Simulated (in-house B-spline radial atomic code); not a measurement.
# Mn¹³⁺: ionisation energy by several methods

Wanted: one ionisation energy, Mn¹³⁺ to configuration [Ne] 3s1, up the ladder of functionals.

Program: in-house B-spline radial atomic code version 1. Level of theory: scalar-relativistic (X2C), several functionals, spin-polarised, exact exchange averaged over the configuration; spherical all-electron atom at the radial basis limit. These are calculated values, not measurements, unless marked.

## Step 1: Starting point

| Quantity | Value |
| --- | --- |
| element | manganese (Z = 25) |
| charge | +13 |
| electrons | 12 |
| configuration | [Ne] 3s2 |
| nucleus | Fermi, rms radius 3.706 fm |

The outer shells:

[Ne] 3s2
```
[Ne] core
3s [↑↓]
```

Where spins are not typed, each open shell is filled with up spins first.

## Step 2: PBE0, a global hybrid

Settings of the run:

```ini
Z = 25
electrons = 12.0
configuration = [Ne] 3s2
hamiltonian = x2c
method = pbe0
spin_polarised = True
nucleus = fermi
rms_radius = 3.7057
mass_number = 55
atomic_mass = 54.93804304
speed_of_light = 137.035999084
exact_exchange = averaged over the configuration
```

Command:

```bash
> python run_scf.py task.json out
```

task.json lists these runs, among others, and the program works through them in turn.

Main fields of the result record, rounded:

```text
{
  "status": "converged",
  "scf [iteration, energy, orbital gradient]": [
    [1, -1071.7532539, 1.91],
    [2, -1084.3235194, 0.336],
    [3, -1084.67845096, 0.139],
    [4, -1084.74059909, 0.0574],
    [5, -1084.75301177, 0.0103],
    [6, -1084.75342283, 4.38e-05],
    [7, -1084.75342283, 1.37e-06],
    [8, -1084.75342283, 3.09e-09]
  ],
  "energy [hartree]": {"total": -1084.75342283, "kinetic": 1099.75749593, "nuclear": -2406.38126884, "coulomb": 263.007112827, "exact_exchange": -10.1997529553, "xc": -30.9370097876},
  "orbitals [hartree, bohr; up spins, the down spins are equal]": [
    ["name", "occ", "eps", "<r>", "<r^2>", "<1/r>", "r_max"],
    ["1s up", 1.0, -252.16003, 0.060563, 0.0049449, 25.251, 0.039531],
    ["2s up", 1.0, -41.621404, 0.27537, 0.089358, 5.425, 0.23095],
    ["2p up", 3.0, -37.424624, 0.24322, 0.072433, 5.2657, 0.18694],
    ["3s up", 1.0, -14.439711, 0.72074, 0.58968, 2.006, 0.66984]
  ],
  "sum_r [bohr^k]": {"-1": 96.95864, "1": 3.572702, "2": 1.80256},
  "radius_at_0.001 [bohr]": 1.61,
  "radius_enclosing_fraction [bohr]": {"0.5": 0.2304, "0.9": 0.6673, "0.99": 1.133},
  "slater [hartree]": {
    "F0(2p up,2p up)": 3.752,
    "F2(2p up,2p up)": 1.7703,
    "F0(2p up,2p down)": 3.752,
    "F2(2p up,2p down)": 1.7703,
    "F0(2p up,3s up)": 1.6333,
    "G1(2p up,3s up)": 0.15875,
    "F0(2p up,3s down)": 1.6333,
    "F0(2p down,2p down)": 3.752,
    "F2(2p down,2p down)": 1.7703,
    "F0(2p down,3s up)": 1.6333,
    "F0(2p down,3s down)": 1.6333,
    "G1(2p down,3s down)": 0.15875,
    "F0(3s up,3s up)": 1.2451,
    "F0(3s up,3s down)": 1.2451,
    "F0(3s down,3s down)": 1.2451
  },
  "ionisation_energy [hartree]": 14.8176977
}
```

It took 0.38 s on 1 thread, shared host.

The run also solves the next ion with the same method; the record keeps the difference, ionisation_energy. radius_at_0.001 is where the density falls to 0.001 electrons per bohr³.

Radial density 4πr²n(r) and radial functions P(r) = rR(r):

```csv
r (bohr),4πr²n,2p down,3s down
0.00374,1.882,0.0074,0.1281
0.00527,3.343,0.0141,0.1705
0.00743,5.776,0.0265,0.2235
0.0105,9.606,0.0500,0.2866
0.0147,14.88,0.0914,0.3527
0.0208,21.49,0.1674,0.4137
0.0293,27.48,0.2961,0.4432
0.0412,30.08,0.5027,0.4055
0.0581,27.47,0.8122,0.2552
0.0818,22.76,1.2156,-0.0330
0.115,23.33,1.6425,-0.4152
0.162,30.11,1.9389,-0.7261
0.229,30.68,1.8979,-0.6797
0.323,18.09,1.4411,-0.0828
0.454,6.707,0.7816,0.8155
0.640,4.224,0.2638,1.3467
0.902,2.230,0.0463,1.0518
1.27,0.3302,0.0033,0.4063
1.79,0.008396,0.0001,0.0648
2.52,2.043e-05,0.0000,0.0032
```

On the record's full grid the radial density has clear maxima near r = 0.041, 0.19 bohr.

X-ray form factor of the spherical density:

```csv
sinθ/λ (1/Å),f (electrons)
0,12.000
0.1,11.869
0.2,11.496
0.3,10.937
0.4,10.264
0.6,8.844
0.8,7.580
1,6.523
1.4,4.778
1.8,3.401
2.5,1.990
4,1.179
6,0.785
```

## Step 3: B97-1, a global hybrid

The settings differ from step 2 so:

```diff
@@ -4,3 +4,3 @@
 hamiltonian = x2c
-method = pbe0
+method = b97_1
 spin_polarised = True
```

From the record:

```text
{
  "status": "converged",
  "iterations": 8,
  "energy [hartree]": {"total": -1084.89420484, "kinetic": 1099.77978858, "nuclear": -2406.41228801, "coulomb": 263.017042892, "exact_exchange": -8.56801700551, "xc": -32.7107312987},
  "orbitals [hartree, bohr; up spins, the down spins are equal]": [
    ["name", "occ", "eps", "<r>"],
    ["1s up", 1.0, -251.89617, 0.060566],
    ["2s up", 1.0, -41.53601, 0.27541],
    ["2p up", 3.0, -37.360854, 0.24319],
    ["3s up", 1.0, -14.419835, 0.72075]
  ],
  "sum_r [bohr^k]": {"-1": 96.95986, "1": 3.572616, "2": 1.802519},
  "ionisation_energy [hartree]": 14.8316721
}
```

Run time: 0.45 s. Hardware: 1 thread, shared host.

## Step 4: CAM-B3LYP, a range-separated hybrid

The settings differ from step 3 so:

```diff
@@ -4,3 +4,3 @@
 hamiltonian = x2c
-method = b97_1
+method = camb3lyp
 spin_polarised = True
```

From the record:

```text
{
  "status": "converged",
  "iterations": 8,
  "energy [hartree]": {"total": -1084.99735738, "kinetic": 1099.9827599, "nuclear": -2406.62652223, "coulomb": 263.028326763, "exact_exchange": -8.77039404747, "xc": -32.6115277657},
  "orbitals [hartree, bohr; up spins, the down spins are equal]": [
    ["name", "occ", "eps", "<r>"],
    ["1s up", 1.0, -251.93792, 0.060566],
    ["2s up", 1.0, -41.569382, 0.27559],
    ["2p up", 3.0, -37.41578, 0.24323],
    ["3s up", 1.0, -14.502255, 0.72053]
  ],
  "sum_r [bohr^k]": {"-1": 96.96863, "1": 3.572755, "2": 1.803141},
  "ionisation_energy [hartree]": 14.828056
}
```

It took 0.47 s on 1 thread, shared host.

## Step 5: The ladder

| method | rung | total energy (hartree) | ΔSCF (eV) | −ε highest (eV) | ΔSCF less tabulated (eV) |
| --- | --- | --- | --- | --- | --- |
| PBE0 | global hybrid | -1084.7534 | 403.21 | 392.92 (3s up) | +0.26 |
| B97-1 | global hybrid | -1084.8942 | 403.59 | 392.38 (3s up) | +0.64 |
| CAM-B3LYP | range-separated hybrid | -1084.9974 | 403.49 | 394.63 (3s up) | +0.54 |

The tabulated ionisation energy is 402.95 ± 0.25 eV (semi-empirical; NIST Atomic Spectra Database). PBE0 comes nearest (+0.26 eV) and B97-1 is farthest (+0.64 eV, 0.16 %). Relativistic terms that these runs lack can be as large as the gaps between close methods, so the nearest may be so by luck.

What each method cost (CPU seconds, one thread, shared host; runs marked * also made radial tables):

| method | CPU time | miss (eV) |
| --- | --- | --- |
| PBE0* | 0.36 s | +0.26 |
| B97-1 | 0.45 s | +0.64 |
| CAM-B3LYP | 0.45 s | +0.54 |
